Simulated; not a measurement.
# Cu on a GaAs(100) slab cut from the F-43m phase: a probe moved over the surface at fixed height, part 2 of 2

A grid of calculations on Cu on a GaAs(100) slab cut from the F-43m phase (4 atoms of substrate and one adsorbate in a 1 × 1 cell), to see where the energy is lowest and how it rises around there.

DFT PBE+D3(BJ), scalar-relativistic, plane waves, PAW.

## Step 7: The run at (0/4, 1/4) of the map's two axes

File input.yaml:

```yaml
crystal:
  lattice:
    - [4.0137031116, 0.0, 0.0]
    - [0.0, 4.0137031116, 0.0]
    - [0.0, 0.0, 21.7700524439]
  atoms:
    - { symbol: As, position: [0.0, 0.5, 0.1837386479] }
    - { symbol: Ga, position: [0.5, 0.5, 0.2489226132] }
    - { symbol: As, position: [0.5, 0.0, 0.3197960118] }
    - { symbol: Ga, position: [0.0, 0.0, 0.3844755297] }
    - { symbol: Cu, position: [0.0, 0.25, 0.5268729817], spin: 1.0 }
basis:
  ecutwfc: 420
kpoints:
  mp_grid: { grid: [7, 7, 1] }
hamiltonian:
  xc: pbe
  pseudopotentials: { kind: paw, paw: { folder: soft_1 } }
  dispersion: d3bj
scf:
  occupations: { method: gaussian, width: 0.05 }
output:
  forces: true
  eigenvalues: true
  populations: true
magnetization:
  spin_polarized: true
efield:
  axis: 3
  dipole_correction: true
  ramp_width: 0.04
```

Started as:

```sh
> dft run input.yaml --threads 1 --pin off --max-ram 3072MiB --backend cpu --events-out ev --progress --plain --runs-dir out
```

The log of the run (excerpt; [...] marks lines left out):

```text
[...]
WARN: the starting moments were not kept: the SCF closed with an absolute magnetisation of 1.0e-3 μB, where they sum to 1 μB in size (1 site). That is at most 0.1 of that sum. Measured as dr2_m measures the in/out step, that magnetisation stands 9.2e-8 eV from none, at or under the [...]
SCF converged after 24 iterations
Magnetization: -0.0010 μB (37.4995 up, 37.5005 down)
Absolute magnetization: 0.0010 μB (∫|ρ↑−ρ↓|, with the PAW one-centre terms)
Spin contamination: 0.0000 ħ² per cell (⟨S²⟩ above its minimum at these occupations)
Per-site moments (μB) at R_I (Å): [(-0.00024085457888134432, 1.0138759744222607), (7.258899406682181e-6, 1.0138759744222607), (-1.91252438202648e-5, 1.0112673351387735), (-2.746736321313379e-5, 1.0112673351387735), (-0.00016201667530936698, 1.3440705495958258)]
Free energy (F): -23900.974163 eV
[...]
E sigma→0 (E₀):  -23900.971774 eV
Entropy (-TS):   -0.004778 eV (-0.956 meV/atom)
Fermi energy:    -1.007862 eV
Dipole field:    D = 0.058904 V/Å  (p = 0.114164 e·Å, saw-weighted, corrected)
Work function:   Φ+ = 4.4199 eV   Φ− = 5.7023 eV
Levels:          The Fermi level and band energies are counted from a zero that moves with the ramp; work functions are not
[...]
--- Forces (eV/Å), atoms counted from 1 ---
  atom   1  As     0.00000000    -0.04312224     0.19560394
  atom   2  Ga     0.00000000     0.06879653    -0.09614456
  atom   3  As     0.00000000    -0.17512543     0.03456241
  atom   4  Ga     0.00000000     0.37448814     0.95881908
  atom   5  Cu     0.00000000    -0.22503426    -1.09283575
[...]
--- Band table (eV; the first three rows and the last of 32) ---
[...]
--- Löwdin populations: 5 sites ---
  site symbol       q [e]    m [muB]
     0     As     15.0035    -0.0006
     1     Ga     12.9756     0.0000
     2     As     15.0202    -0.0000
     3     Ga     12.9700    -0.0001
     4     Cu     18.9170    -0.0002
  spilling = 0.001516 (of n_electrons = 75.000000)
```

Run time: 3 min. Hardware: 1 thread of AMD EPYC 7R43 (Zen 3), shared host; peak memory 0.79 GiB.

Read from this run: work function 4.42 eV (top face), 5.70 eV (bottom face); dipole along +c 0.114 e·Å per cell.

## Step 8: Grid point (1/4, 0/4) of the map's two axes

Edit input.yaml of step 7 so:

```diff
@@ -10,3 +10,3 @@
     - { symbol: Ga, position: [0.0, 0.0, 0.3844755297] }
-    - { symbol: Cu, position: [0.0, 0.25, 0.5268729817], spin: 1.0 }
+    - { symbol: Cu, position: [0.25, 0.0, 0.5268729817], spin: 1.0 }
 basis:
```

Started as:

```sh
> dft run input.yaml --threads 1 --pin off --max-ram 3072MiB --backend cpu --events-out ev --progress --plain --runs-dir out
```

The log of the run (excerpt; [...] marks lines left out):

```text
Warning: RAYON_NUM_THREADS=1 ignored (pool sized by the plan → 1); use --threads N
[...]
[... 5 set-up lines as earlier in the session ...]
[...]
Crystal: 5 atoms, lattice volume = 350.711 Å³
Basis set: ecut = 420 eV, 6849 PW (Γ), exchange–correlation on 54×54×300 points (8 copies of the dense FFT grid, shifted against one another)
Bands: 46, of which v1, the nominal top of the filled ones, is band 38 counted from 1 (37 counted from 0)
Symmetry: 2 space group operations
k-points: 16 of 49 (time reversal used)
[...]
Starting moments: Σ|m| = 1 μB on 1 of 5 sites
[...]
WARN: the starting moments were not kept: the SCF closed with an absolute magnetisation of 3.1e-5 μB, where they sum to 1 μB in size (1 site). That is at most 0.1 of that sum. Measured as dr2_m measures the in/out step, that magnetisation stands 5.9e-11 eV from none, at or under the [...]
Free energy (F): -23900.922360 eV
[...]
E sigma→0 (E₀):  -23900.920325 eV
Entropy (-TS):   -0.004072 eV (-0.814 meV/atom)
Fermi energy:    -0.996042 eV
Dipole field:    D = 0.056753 V/Å  (p = 0.109997 e·Å, saw-weighted, corrected)
Work function:   Φ+ = 4.4454 eV   Φ− = 5.6809 eV
Levels:          The Fermi level and band energies are counted from a zero that moves with the ramp; work functions are not
[...]
--- Forces (eV/Å), atoms counted from 1 ---
  atom   1  As     0.01714746     0.00000000     0.19682095
  atom   2  Ga     0.03993290     0.00000000    -0.10824574
  atom   3  As    -0.00074444     0.00000000    -0.03682000
  atom   4  Ga     0.26214139     0.00000000     0.97606538
  atom   5  Cu    -0.31847731     0.00000000    -1.02781593
[...]
--- Band table (eV; the first three rows and the last of 32) ---
[...]
--- Löwdin populations: 5 sites ---
  site symbol       q [e]    m [muB]
     0     As     15.0030    -0.0000
     1     Ga     12.9757     0.0000
     2     As     15.0185     0.0000
     3     Ga     12.9795     0.0000
     4     Cu     18.9102    -0.0000
  spilling = 0.001508 (of n_electrons = 75.000000)
```

Run time: 2.2 min. Hardware: 1 thread of AMD EPYC 7R43 (Zen 3), shared host; peak memory 0.78 GiB.

From the log: work function 4.45 eV (top face), 5.68 eV (bottom face); dipole along +c 0.110 e·Å per cell.

## Step 9: The run at (1/4, 2/4) of the map's two axes

Edit input.yaml of step 8 so:

```diff
@@ -10,3 +10,3 @@
     - { symbol: Ga, position: [0.0, 0.0, 0.3844755297] }
-    - { symbol: Cu, position: [0.25, 0.0, 0.5268729817], spin: 1.0 }
+    - { symbol: Cu, position: [0.25, 0.5, 0.5268729817], spin: 1.0 }
 basis:
```

Started as:

```sh
> dft run input.yaml --threads 1 --pin off --max-ram 3072MiB --backend cpu --events-out ev --progress --plain --runs-dir out
```

The log of the run (excerpt; [...] marks lines left out):

```text
[...]
SCF converged after 25 iterations
Magnetization: 0.1035 μB (37.5517 up, 37.4483 down)
Absolute magnetization: 0.1078 μB (∫|ρ↑−ρ↓|, with the PAW one-centre terms)
Spin contamination: 0.0002 ħ² per cell (⟨S²⟩ above its minimum at these occupations)
Per-site moments (μB) at R_I (Å): [(0.017507677147468464, 1.0138759744222607), (-3.3364933528653144e-5, 1.0138759744222607), (0.0065635644816290865, 1.0112673351387735), (0.009970784444218414, 1.0112673351387735), (0.010394208206213472, 1.578550591600105)]
Free energy (F): -23900.685053 eV
[...]
E sigma→0 (E₀):  -23900.682067 eV
Entropy (-TS):   -0.005971 eV (-1.194 meV/atom)
Fermi energy:    -0.971965 eV
Dipole field:    D = 0.051509 V/Å  (p = 0.099833 e·Å, saw-weighted, corrected)
Work function:   Φ+ = 4.5045 eV   Φ− = 5.6259 eV
Levels:          The Fermi level and band energies are counted from a zero that moves with the ramp; work functions are not
[...]
--- Forces (eV/Å), atoms counted from 1 ---
  atom   1  As     0.01493175     0.00000000     0.23597039
  atom   2  Ga     0.02648964     0.00000000    -0.10850945
  atom   3  As    -0.00964593     0.00000000     0.01791668
  atom   4  Ga     0.18717378     0.00000000     0.64688130
  atom   5  Cu    -0.21895006     0.00000000    -0.79225557
[...]
--- Band table (eV; the first three rows and the last of 32) ---
[...]
--- Löwdin populations: 5 sites ---
  site symbol       q [e]    m [muB]
     0     As     15.0048     0.0443
     1     Ga     12.9779     0.0003
     2     As     15.0091     0.0104
     3     Ga     12.9751     0.0390
     4     Cu     18.9186     0.0087
  spilling = 0.001528 (of n_electrons = 75.000000)
```

It took 2.5 min on 1 thread of AMD EPYC 7R43 (Zen 3), shared host; peak memory 0.78 GiB.

This gives work function 4.50 eV (top face), 5.63 eV (bottom face); dipole along +c 0.100 e·Å per cell.

## Step 10: The run at (2/4, 1/4) of the map's two axes

Edit input.yaml of step 9 so:

```diff
@@ -10,3 +10,3 @@
     - { symbol: Ga, position: [0.0, 0.0, 0.3844755297] }
-    - { symbol: Cu, position: [0.25, 0.5, 0.5268729817], spin: 1.0 }
+    - { symbol: Cu, position: [0.5, 0.25, 0.5268729817], spin: 1.0 }
 basis:
```

Started as:

```sh
> dft run input.yaml --threads 1 --pin off --max-ram 3072MiB --backend cpu --events-out ev --progress --plain --runs-dir out
```

The log of the run (excerpt; [...] marks lines left out):

```text
[...]
WARN: the starting moments were not kept: the SCF closed with an absolute magnetisation of 1.4e-4 μB, where they sum to 1 μB in size (1 site). That is at most 0.1 of that sum. Measured as dr2_m measures the in/out step, that magnetisation stands 1.3e-9 eV from none, at or under the [...]
SCF converged after 27 iterations
Magnetization: -0.0001 μB (37.4999 up, 37.5001 down)
Absolute magnetization: 0.0001 μB (∫|ρ↑−ρ↓|, with the PAW one-centre terms)
Spin contamination: 0.0000 ħ² per cell (⟨S²⟩ above its minimum at these occupations)
Per-site moments (μB) at R_I (Å): [(-2.913213759097342e-5, 1.0138759744222607), (4.2741006866388846e-7, 1.0138759744222607), (-8.6637628295668e-6, 1.0112673351387735), (-1.2524165990325791e-5, 1.0112673351387735), (-5.483449008740633e-6, 1.578550591600105)]
Free energy (F): -23900.613709 eV
[...]
E sigma→0 (E₀):  -23900.611201 eV
Entropy (-TS):   -0.005016 eV (-1.003 meV/atom)
Fermi energy:    -0.956813 eV
Dipole field:    D = 0.048931 V/Å  (p = 0.094837 e·Å, saw-weighted, corrected)
Work function:   Φ+ = 4.5342 eV   Φ− = 5.5995 eV
Levels:          The Fermi level and band energies are counted from a zero that moves with the ramp; work functions are not
[...]
--- Forces (eV/Å), atoms counted from 1 ---
  atom   1  As     0.00000000    -0.04006097     0.24232064
  atom   2  Ga     0.00000000     0.06481153    -0.11649667
  atom   3  As     0.00000000    -0.13758885    -0.09928991
  atom   4  Ga     0.00000000     0.23656959     0.66507962
  atom   5  Cu     0.00000000    -0.12373109    -0.69160764
[...]
--- Band table (eV; the first three rows and the last of 32) ---
[...]
--- Löwdin populations: 5 sites ---
  site symbol       q [e]    m [muB]
     0     As     15.0023    -0.0001
     1     Ga     12.9776     0.0000
     2     As     15.0096    -0.0000
     3     Ga     12.9907    -0.0000
     4     Cu     18.9046    -0.0000
  spilling = 0.001534 (of n_electrons = 75.000000)
```

It took 3 min on 1 thread of AMD EPYC 7R43 (Zen 3), shared host; peak memory 0.79 GiB.

From the log: work function 4.53 eV (top face), 5.60 eV (bottom face); dipole along +c 0.095 e·Å per cell.

## Step 11: Energy over the grid

9 points were computed, 7 more follow by symmetry. Energies in eV, from the lowest computed point:

```tsv
position of Cu5 along the second surface vector, from above Ga4 ↓, position of Cu5 along the first surface vector, from above Ga4 →	0/4	1/4	2/4	3/4
3/4	0.130	0.293	0.491	0.293
2/4	0.289	0.419	0.574	0.419
1/4	0.130	0.293	0.491	0.293
0/4	0.000	0.182	0.415	0.182
```

The work function of the top face (eV) at each point:

| position of Cu5 along the second surface vector, from above Ga4 ↓, position of Cu5 along the first surface vector, from above Ga4 → | 0/4 | 1/4 | 2/4 | 3/4 |
| --- | --- | --- | --- | --- |
| 3/4 | 4.420 | 4.481 | 4.534 | 4.481 |
| 2/4 | 4.468 | 4.505 | 4.538 | 4.505 |
| 1/4 | 4.420 | 4.481 | 4.534 | 4.481 |
| 0/4 | 4.357 | 4.445 | 4.518 | 4.445 |

## Step 12: Results

What follows sums up all 2 parts.

| quantity | value |
| --- | --- |
| lowest point | the top site over a surface Ga atom, (0/4, 0/4) of the map's two axes |
| highest computed point | (2/4, 2/4) of the map's two axes, 0.574 eV above the lowest |
| work function of the top face (eV) | 4.357 at (0/4, 0/4) of the map's two axes to 4.538 at (2/4, 2/4) of the map's two axes; 4.357 at the lowest point |
| time for all points | 26 min on 1 thread, shared host |

The lowest computed point is at the top site over a surface Ga atom, (0/4, 0/4) of the map's two axes. The highest computed point, a fourfold hollow over a third-layer Ga atom, (2/4, 2/4) of the map's two axes, lies 0.574 eV above the lowest. The host is rigid and the atom is kept to this plane, so wells and barriers of the map are not those of diffusion.
